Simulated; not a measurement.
# Ge₂− (doublet): PBE, r2SCAN, PBE0, B3LYP, wB97M-V, B2PLYP, RPA-PBE over vertical spin and charge gaps, aug-cc-pVTZ, part 2 of 3

Gaussian basis; aug-cc-pVTZ, all electrons in the functionals, frozen cores in the correlation of double hybrids and RPA. Earlier steps stand in the parts before.

## 13. PBE0, charge 0, triplet

Contents of in.yaml:

```yaml
crystal:
  periodic: [false, false, false]
  atoms:
    - {symbol: Ge, position_ang: [0.000000, 0.000000, 0.000000]}
    - {symbol: Ge, position_ang: [0.000000, 0.000000, 2.281800]}
basis:
  gaussian: {orbitals: aug-cc-pVTZ}
magnetization: {spin_polarized: true, initial_magnetization: 2}
hamiltonian: {xc: {name: PBE0}}
output: {forces: true, orbitals: {seedname: orbitals}}
```

Run with:

```console
dft run in.yaml --threads 2 --pin off --events-out ev --progress --plain --max-ram 24576MiB --backend cuda --devices 0, --max-vram 18GiB
```

The log of the run, cut to the lines that bear on the results:

```text
Functional definition: PBE0
  name "PBE0"
  cite "Adamo & Barone, J. Chem. Phys. 110, 6158 (1999) doi:10.1063/1.478522"
  cite "Perdew, Burke & Ernzerhof, Phys. Rev. Lett. 77, 3865 (1996) doi:10.1103/PhysRevLett.77.3865"
  parent pbe
[...]
762 factors; integrals over basis functions are off by at most 6.3e-4 eV
[...]
mean field -113022.37565250 eV, -4153.4956959115 hartree, gradient 2.8e-7 eV, S^2 2.004659; 3 other end points of the search recorded, 0 dependent functions left out
[...]
reference -113022.37568128 eV, -4153.4956969691 hartree; 33, 31 occupied and 85, 87 virtual orbitals, 762 factors
Total energy: -113022.37568128 eV, -4153.4956969691 hartree
Atom 0 at     0.000000     0.000000     0.000000 Å, force    -0.000000     0.000000    -1.419384 eV/Å
Atom 1 at     0.000000     0.000000     2.281800 Å, force     0.000000     0.000000     1.419384 eV/Å
Dipole moment:    -0.000000    -0.000000     0.000000 e Å
```

It took 8.5 s on 1 × H100 (card shared with other runs) with 2 threads of AMD EPYC 7R13, shared host; peak host memory 0.75 GiB.

From the report: ⟨S²⟩ of the determinant 2.005 (pure triplet: 2.00).

From charge -1, doublet: +187.4 kJ/mol.

The fields below are evaluated on a grid from the run's orbitals.

Frontier orbitals at PBE0/aug-cc-pVTZ (alpha spin), with the share of their density that lies nearest to each atom:

```csv
orbital,energy (eV),lies on
HOMO-1,-6.53,"Ge1, Ge2 about 50 % each"
HOMO,-5.92,"Ge1, Ge2 about 50 % each"
LUMO,-2.14,"Ge1, Ge2 about 50 % each"
```

ELF in a plane through or near 2 of the atoms.

Values, 10 rows by 14 columns:
```
0.00 0.00 0.01 0.02 0.03 0.03 0.05 0.06 0.04 0.03 0.03 0.01 0.00 0.00
0.00 0.05 0.25 0.32 0.25 0.18 0.21 0.23 0.19 0.21 0.30 0.29 0.14 0.01
0.02 0.32 0.68 0.70 0.54 0.37 0.39 0.43 0.36 0.44 0.64 0.70 0.55 0.11
0.13 0.78 0.92 0.87 0.47 0.27 0.55 0.66 0.37 0.30 0.73 0.91 0.89 0.48
0.33 0.91 0.95 0.70 0.39 0.61 0.34 0.70 0.30 0.64 0.29 0.93 0.95 0.74
0.38 0.93 0.95 0.62 0.64 0.51 0.30 0.67 0.49 0.36 0.27 0.92 0.96 0.78
0.24 0.87 0.94 0.82 0.24 0.22 0.46 0.71 0.22 0.24 0.48 0.93 0.93 0.64
0.06 0.59 0.85 0.83 0.64 0.42 0.50 0.56 0.44 0.50 0.77 0.85 0.78 0.27
0.01 0.20 0.55 0.59 0.45 0.31 0.33 0.36 0.30 0.36 0.53 0.58 0.40 0.06
0.00 0.01 0.06 0.10 0.10 0.09 0.12 0.13 0.10 0.09 0.11 0.08 0.03 0.00
```
The map spans 7.5 Å across and 5.2 Å up, centred on the molecule. Atoms in the plane (x, y in Å): Ge1 (-1.1, 0.0), Ge2 (1.1, 0.0).

On the surface of density 0.002 e/bohr³ the electrostatic potential runs from -0.56 to 0.93 V.

The spin density lies nearest to Ge1, Ge2 about 50 % each.

## 14. B3LYP, charge -1, doublet

Contents of in.yaml:

```yaml
crystal:
  periodic: [false, false, false]
  atoms:
    - {symbol: Ge, position_ang: [0.000000, 0.000000, 0.000000]}
    - {symbol: Ge, position_ang: [0.000000, 0.000000, 2.281800]}
basis:
  gaussian: {orbitals: aug-cc-pVTZ}
total_charge: -1
magnetization: {spin_polarized: true, initial_magnetization: 1}
hamiltonian: {xc: {name: B3LYP}}
```

Launched as before.

The log of the run, cut to the lines that bear on the results:

```text
Functional definition: B3LYP
  name "B3LYP"
  cite "Stephens, Devlin, Chabalowski & Frisch, J. Phys. Chem. 98, 11623 (1994) doi:10.1021/j100096a001"
  cite "Becke, Phys. Rev. A 38, 3098 (1988) doi:10.1103/PhysRevA.38.3098"
  cite "Lee, Yang & Parr, Phys. Rev. B 37, 785 (1988) doi:10.1103/PhysRevB.37.785"
  cite "Vosko, Wilk & Nusair, Can. J. Phys. 58, 1200 (1980) doi:10.1139/p80-159"
[...]
762 factors; integrals over basis functions are off by at most 6.3e-4 eV
[...]
mean field -113041.22653720 eV, -4154.1884531468 hartree, gradient 3.9e-6 eV, S^2 0.752252; 8 other end points of the search recorded, 0 dependent functions left out
reference -113041.22670469 eV, -4154.1884593021 hartree; 33, 32 occupied and 85, 86 virtual orbitals, 762 factors
Total energy: -113041.22670469 eV, -4154.1884593021 hartree
```

Run time: 11 s. Hardware: 1 × H100 (card shared with other runs) with 2 threads of AMD EPYC 7R13, shared host; peak host memory 0.75 GiB.

From the report: ⟨S²⟩ of the determinant 0.752 (pure doublet: 0.75).

## 15. B3LYP, charge -1, quartet

Changes to in.yaml since step 14:

```diff
@@ -8,3 +8,3 @@
 total_charge: -1
-magnetization: {spin_polarized: true, initial_magnetization: 1}
+magnetization: {spin_polarized: true, initial_magnetization: 3}
 hamiltonian: {xc: {name: B3LYP}}
```

The command is unchanged.

The log of the run, cut to the lines that bear on the results:

```text
Functional definition: B3LYP
  name "B3LYP"
  cite "Stephens, Devlin, Chabalowski & Frisch, J. Phys. Chem. 98, 11623 (1994) doi:10.1021/j100096a001"
  cite "Becke, Phys. Rev. A 38, 3098 (1988) doi:10.1103/PhysRevA.38.3098"
  cite "Lee, Yang & Parr, Phys. Rev. B 37, 785 (1988) doi:10.1103/PhysRevB.37.785"
  cite "Vosko, Wilk & Nusair, Can. J. Phys. 58, 1200 (1980) doi:10.1139/p80-159"
[...]
762 factors; integrals over basis functions are off by at most 6.3e-4 eV
[...]
mean field -113039.61606851 eV, -4154.1292695140 hartree, gradient 3.0e-6 eV, S^2 3.756504; 25 other end points of the search recorded, 0 dependent functions left out
reference -113039.61623423 eV, -4154.1292756040 hartree; 34, 31 occupied and 84, 87 virtual orbitals, 762 factors
Total energy: -113039.61623423 eV, -4154.1292756040 hartree
```

It took 21 s on 1 × H100 (card shared with other runs) with 2 threads of AMD EPYC 7R13, shared host; peak host memory 0.75 GiB.

From the report: ⟨S²⟩ of the determinant 3.757 (pure quartet: 3.75).

From charge -1, doublet: +155.4 kJ/mol.

## 16. B3LYP, charge 0, singlet

Changes to in.yaml since step 15:

```diff
@@ -7,4 +7,3 @@
   gaussian: {orbitals: aug-cc-pVTZ}
-total_charge: -1
-magnetization: {spin_polarized: true, initial_magnetization: 3}
+magnetization: {spin_polarized: true, initial_magnetization: 0}
 hamiltonian: {xc: {name: B3LYP}}
```

Run with:

```console
dft run in.yaml --threads 1 --pin off --events-out ev --progress --plain --max-ram 4096MiB --backend cpu
```

The log of the run, cut to the lines that bear on the results:

```text
Functional definition: B3LYP
  name "B3LYP"
  cite "Stephens, Devlin, Chabalowski & Frisch, J. Phys. Chem. 98, 11623 (1994) doi:10.1021/j100096a001"
  cite "Becke, Phys. Rev. A 38, 3098 (1988) doi:10.1103/PhysRevA.38.3098"
  cite "Lee, Yang & Parr, Phys. Rev. B 37, 785 (1988) doi:10.1103/PhysRevB.37.785"
  cite "Vosko, Wilk & Nusair, Can. J. Phys. 58, 1200 (1980) doi:10.1139/p80-159"
[...]
762 factors; integrals over basis functions are off by at most 6.3e-4 eV
[...]
mean field -113039.05993580 eV, -4154.1088320139 hartree, gradient 1.2e-6 eV, S^2 1.004379; 13 other end points of the search recorded, 0 dependent functions left out
reference -113039.06013014 eV, -4154.1088391557 hartree; 32, 32 occupied and 86, 86 virtual orbitals, 762 factors
Total energy: -113039.06013014 eV, -4154.1088391557 hartree
```

It took 76 s on 1 thread of AMD EPYC 7R13, shared host; peak memory 0.45 GiB.

From the report: ⟨S²⟩ of the determinant 1.004 (pure singlet: 0.00). The determinant is far from a pure spin state, so its energy mixes those of several spin states (harmless only where they are near-degenerate, as at dissociation).

From charge -1, doublet: +209.0 kJ/mol.

## 17. B3LYP, charge 0, triplet

Changes to in.yaml since step 16:

```diff
@@ -7,3 +7,3 @@
   gaussian: {orbitals: aug-cc-pVTZ}
-magnetization: {spin_polarized: true, initial_magnetization: 0}
+magnetization: {spin_polarized: true, initial_magnetization: 2}
 hamiltonian: {xc: {name: B3LYP}}
```

Run with:

```console
dft run in.yaml --threads 2 --pin off --events-out ev --progress --plain --max-ram 24576MiB --backend cuda --devices 0, --max-vram 18GiB
```

The log of the run, cut to the lines that bear on the results:

```text
Functional definition: B3LYP
  name "B3LYP"
  cite "Stephens, Devlin, Chabalowski & Frisch, J. Phys. Chem. 98, 11623 (1994) doi:10.1021/j100096a001"
  cite "Becke, Phys. Rev. A 38, 3098 (1988) doi:10.1103/PhysRevA.38.3098"
  cite "Lee, Yang & Parr, Phys. Rev. B 37, 785 (1988) doi:10.1103/PhysRevB.37.785"
  cite "Vosko, Wilk & Nusair, Can. J. Phys. 58, 1200 (1980) doi:10.1139/p80-159"
[...]
762 factors; integrals over basis functions are off by at most 6.3e-4 eV
[...]
mean field -113039.20193265 eV, -4154.1140503020 hartree, gradient 1.3e-6 eV, S^2 2.002670; 4 other end points of the search recorded, 0 dependent functions left out
reference -113039.20212614 eV, -4154.1140574125 hartree; 33, 31 occupied and 85, 87 virtual orbitals, 762 factors
Total energy: -113039.20212614 eV, -4154.1140574125 hartree
```

Run time: 15 s. Hardware: 1 × H100 (card shared with other runs) with 2 threads of AMD EPYC 7R13, shared host; peak host memory 0.76 GiB.

From the report: ⟨S²⟩ of the determinant 2.003 (pure triplet: 2.00).

From charge -1, doublet: +195.3 kJ/mol.

## 18. wB97M-V, charge -1, doublet

Contents of in.yaml:

```yaml
crystal:
  periodic: [false, false, false]
  atoms:
    - {symbol: Ge, position_ang: [0.000000, 0.000000, 0.000000]}
    - {symbol: Ge, position_ang: [0.000000, 0.000000, 2.281800]}
basis:
  gaussian: {orbitals: aug-cc-pVTZ}
total_charge: -1
magnetization: {spin_polarized: true, initial_magnetization: 1}
hamiltonian: {xc: {name: wB97M-V}}
output: {orbitals: {seedname: orbitals}}
```

The command is unchanged.

The log of the run, cut to the lines that bear on the results:

```text
Functional definition: wB97M-V
  name "wB97M-V"
  cite "Mardirossian & Head-Gordon, J. Chem. Phys. 144, 214110 (2016) doi:10.1063/1.4952647"
  cite "Becke, J. Chem. Phys. 107, 8554 (1997) doi:10.1063/1.475007"
  cite "Vydrov & Van Voorhis, J. Chem. Phys. 133, 244103 (2010) doi:10.1063/1.3521275"
  # Of w^i u^j: cxij and so on, Table III.
[...]
  gx(w, u) = 1 - cx + cx01*u + cx10*w
[...]
762 factors; integrals over basis functions are off by at most 6.3e-4 eV
238 factors; integrals over basis functions are off by at most 6.9e-5 eV
[...]
mean field -113032.31128393 eV, -4153.8608236322 hartree, gradient 3.4e-6 eV, S^2 0.752219; 5 other end points of the search recorded, 0 dependent functions left out
reference -113032.31131499 eV, -4153.8608247734 hartree; 33, 32 occupied and 85, 86 virtual orbitals, 762 factors
Total energy: -113032.31131499 eV, -4153.8608247734 hartree
```

Run time: 17 s. Hardware: 1 × H100 (card shared with other runs) with 2 threads of AMD EPYC 7R13, shared host; peak host memory 0.83 GiB.

From the report: ⟨S²⟩ of the determinant 0.752 (pure doublet: 0.75).

## 19. wB97M-V, charge -1, quartet

Changes to in.yaml since step 18:

```diff
@@ -8,3 +8,3 @@
 total_charge: -1
-magnetization: {spin_polarized: true, initial_magnetization: 1}
+magnetization: {spin_polarized: true, initial_magnetization: 3}
 hamiltonian: {xc: {name: wB97M-V}}
```

Same command.

The log of the run, cut to the lines that bear on the results:

```text
Functional definition: wB97M-V
  name "wB97M-V"
  cite "Mardirossian & Head-Gordon, J. Chem. Phys. 144, 214110 (2016) doi:10.1063/1.4952647"
  cite "Becke, J. Chem. Phys. 107, 8554 (1997) doi:10.1063/1.475007"
  cite "Vydrov & Van Voorhis, J. Chem. Phys. 133, 244103 (2010) doi:10.1063/1.3521275"
  # Of w^i u^j: cxij and so on, Table III.
[...]
  gx(w, u) = 1 - cx + cx01*u + cx10*w
[...]
762 factors; integrals over basis functions are off by at most 6.3e-4 eV
238 factors; integrals over basis functions are off by at most 6.9e-5 eV
[...]
mean field -113030.80148018 eV, -4153.8053393678 hartree, gradient 2.5e-6 eV, S^2 3.758741; 12 other end points of the search recorded, 0 dependent functions left out
reference -113030.80150918 eV, -4153.8053404335 hartree; 34, 31 occupied and 84, 87 virtual orbitals, 762 factors
Total energy: -113030.80150918 eV, -4153.8053404335 hartree
```

Wall time 18 s (1 × H100 (card shared with other runs) with 2 threads of AMD EPYC 7R13, shared host); peak host memory 0.84 GiB.

From the report: ⟨S²⟩ of the determinant 3.759 (pure quartet: 3.75).

From charge -1, doublet: +145.7 kJ/mol.

## 20. wB97M-V, charge 0, triplet

Contents of in.yaml:

```yaml
crystal:
  periodic: [false, false, false]
  atoms:
    - {symbol: Ge, position_ang: [0.000000, 0.000000, 0.000000]}
    - {symbol: Ge, position_ang: [0.000000, 0.000000, 2.281800]}
basis:
  gaussian: {orbitals: aug-cc-pVTZ}
magnetization: {spin_polarized: true, initial_magnetization: 2}
hamiltonian: {xc: {name: wB97M-V}}
output: {forces: true, orbitals: {seedname: orbitals}}
```

Same command.

The log of the run:

```text
Functional definition: wB97M-V
  name "wB97M-V"
  cite "Mardirossian & Head-Gordon, J. Chem. Phys. 144, 214110 (2016) doi:10.1063/1.4952647"
  cite "Becke, J. Chem. Phys. 107, 8554 (1997) doi:10.1063/1.475007"
  cite "Vydrov & Van Voorhis, J. Chem. Phys. 133, 244103 (2010) doi:10.1063/1.3521275"
  # Of w^i u^j: cxij and so on, Table III.
  parameter omega = 0.3/bohr
  parameter cx = 0.15
  parameter cx01 = 1.007
  parameter cx10 = 0.259
  parameter css00 = 0.443
  parameter css04 = -1.437
  parameter css10 = -4.535
  parameter css20 = -3.390
  parameter css43 = 4.278
  parameter cos00 = 1.000
  parameter cos10 = 1.358
  parameter cos20 = 2.924
  parameter cos21 = -8.812
  parameter cos60 = -1.390
  parameter cos61 = 9.142
  parameter b = 6.0
  parameter c = 0.01
  gx(w, u) = 1 - cx + cx01*u + cx10*w
  gss(w, u) = css00 + css04*u^4 + css10*w + css20*w^2 + css43*w^4*u^3
  gos(w, u) = cos00 + cos10*w + (cos20 + cos21*u)*w^2 + (cos60 + cos61*u)*w^6
  exchange = spin_sum(e_x_unif_sr(omega)*gx(b97_w, b97_u_x)) + cx*exact_x_sr(omega) + exact_x_lr(omega)
  correlation = spin_sum(e_c_pw_mod_same_spin*gss(b97_w, b97_u_same))
      + integral(e_c_pw_mod_opposite_spin*gos(b97_w_opposite, b97_u_opposite)) + vv10(b, c)
762 factors; integrals over basis functions are off by at most 6.3e-4 eV
238 factors; integrals over basis functions are off by at most 6.9e-5 eV
mean field evaluation 1: about -113029.9487 eV, gradient 7.8e0 eV
mean field evaluation 2: about -113030.1625 eV, gradient 4.2e0 eV
mean field evaluation 4: about -113030.2108 eV, gradient 2.6e-1 eV
mean field evaluation 8: about -113030.2137 eV, gradient 1.1e-2 eV
mean field evaluation 16: about -113030.2137 eV, gradient 2.2e-5 eV
mean field evaluation 32: about -113030.4633 eV, gradient 5.8e-5 eV
mean field -113030.46333959 eV, -4153.7929129301 hartree, gradient 7.9e-6 eV, S^2 2.002898; 2 other end points of the search recorded, 0 dependent functions left out
the calculation of the forces begins
reference -113030.46338853 eV, -4153.7929147286 hartree; 33, 31 occupied and 85, 87 virtual orbitals, 762 factors
Total energy: -113030.46338853 eV, -4153.7929147286 hartree
Atom 0 at     0.000000     0.000000     0.000000 Å, force     0.000000    -0.000000    -1.035402 eV/Å
Atom 1 at     0.000000     0.000000     2.281800 Å, force    -0.000000     0.000000     1.035402 eV/Å
Dipole moment:    -0.000000    -0.000000    -0.000000 e Å
```

Run time: 18 s. Hardware: 1 × H100 (card shared with other runs) with 2 threads of AMD EPYC 7R13, shared host; peak host memory 0.83 GiB.

From the report: ⟨S²⟩ of the determinant 2.003 (pure triplet: 2.00).

From charge -1, doublet: +178.3 kJ/mol.

## 21. B2PLYP, charge -1, doublet

Contents of in.yaml:

```yaml
crystal:
  periodic: [false, false, false]
  atoms:
    - {symbol: Ge, position_ang: [0.000000, 0.000000, 0.000000]}
    - {symbol: Ge, position_ang: [0.000000, 0.000000, 2.281800]}
basis:
  gaussian: {orbitals: aug-cc-pVTZ}
total_charge: -1
magnetization: {spin_polarized: true, initial_magnetization: 1}
hamiltonian: {xc: {name: B2PLYP}}
correlation: {electrons: outside_noble_gas}
```

The command is unchanged.

The log of the run, cut to the lines that bear on the results:

```text
Functional definition: B2PLYP
  name "B2PLYP"
  cite "Grimme, J. Chem. Phys. 124, 034108 (2006) doi:10.1063/1.2148954"
  cite "Becke, Phys. Rev. A 38, 3098 (1988) doi:10.1103/PhysRevA.38.3098"
  cite "Lee, Yang & Parr, Phys. Rev. B 37, 785 (1988) doi:10.1103/PhysRevB.37.785"
[...]
762 factors; integrals over basis functions are off by at most 6.3e-4 eV
[...]
mean field -113014.43616532 eV, -4153.2039251395 hartree, gradient 1.3e-6 eV, S^2 0.753966; 9 other end points of the search recorded, 0 dependent functions left out
28 core orbitals not correlated: weight in the atoms' cores, before any rotation towards them, 0.999 or more for the frozen orbitals, at most 0.000 for the correlated occupied ones
reference -113014.43627015 eV, -4153.2039289919 hartree; 5, 4 occupied and 85, 86 virtual orbitals, 762 factors
second order -6.72634486 eV of doubles, -0.00000000 eV of singles
Total energy: -113016.25238326 eV, -4153.2706699177 hartree
```

Run time: 12 s. Hardware: 1 × H100 (card shared with other runs) with 2 threads of AMD EPYC 7R13, shared host; peak host memory 0.77 GiB.

From the report: ⟨S²⟩ of the determinant 0.754 (pure doublet: 0.75).

## 22. B2PLYP, charge -1, quartet

Changes to in.yaml since step 21:

```diff
@@ -8,3 +8,3 @@
 total_charge: -1
-magnetization: {spin_polarized: true, initial_magnetization: 1}
+magnetization: {spin_polarized: true, initial_magnetization: 3}
 hamiltonian: {xc: {name: B2PLYP}}
```

The command is unchanged.

The log of the run, cut to the lines that bear on the results:

```text
Functional definition: B2PLYP
  name "B2PLYP"
  cite "Grimme, J. Chem. Phys. 124, 034108 (2006) doi:10.1063/1.2148954"
  cite "Becke, Phys. Rev. A 38, 3098 (1988) doi:10.1103/PhysRevA.38.3098"
  cite "Lee, Yang & Parr, Phys. Rev. B 37, 785 (1988) doi:10.1103/PhysRevB.37.785"
[...]
762 factors; integrals over basis functions are off by at most 6.3e-4 eV
[...]
mean field -113013.08439909 eV, -4153.1542486468 hartree, gradient 8.9e-8 eV, S^2 3.764721; 8 other end points of the search recorded, 0 dependent functions left out
28 core orbitals not correlated: weight in the atoms' cores, before any rotation towards them, 0.999 or more for the frozen orbitals, at most 0.001 for the correlated occupied ones
reference -113013.08450557 eV, -4153.1542525597 hartree; 6, 3 occupied and 84, 87 virtual orbitals, 762 factors
second order -5.37920476 eV of doubles, -0.00000000 eV of singles
Total energy: -113014.53689085 eV, -4153.2076267344 hartree
```

Wall time 21 s (1 × H100 (card shared with other runs) with 2 threads of AMD EPYC 7R13, shared host); peak host memory 0.76 GiB.

From the report: ⟨S²⟩ of the determinant 3.765 (pure quartet: 3.75).

From charge -1, doublet: +165.5 kJ/mol.

[end of part 2 of 3]
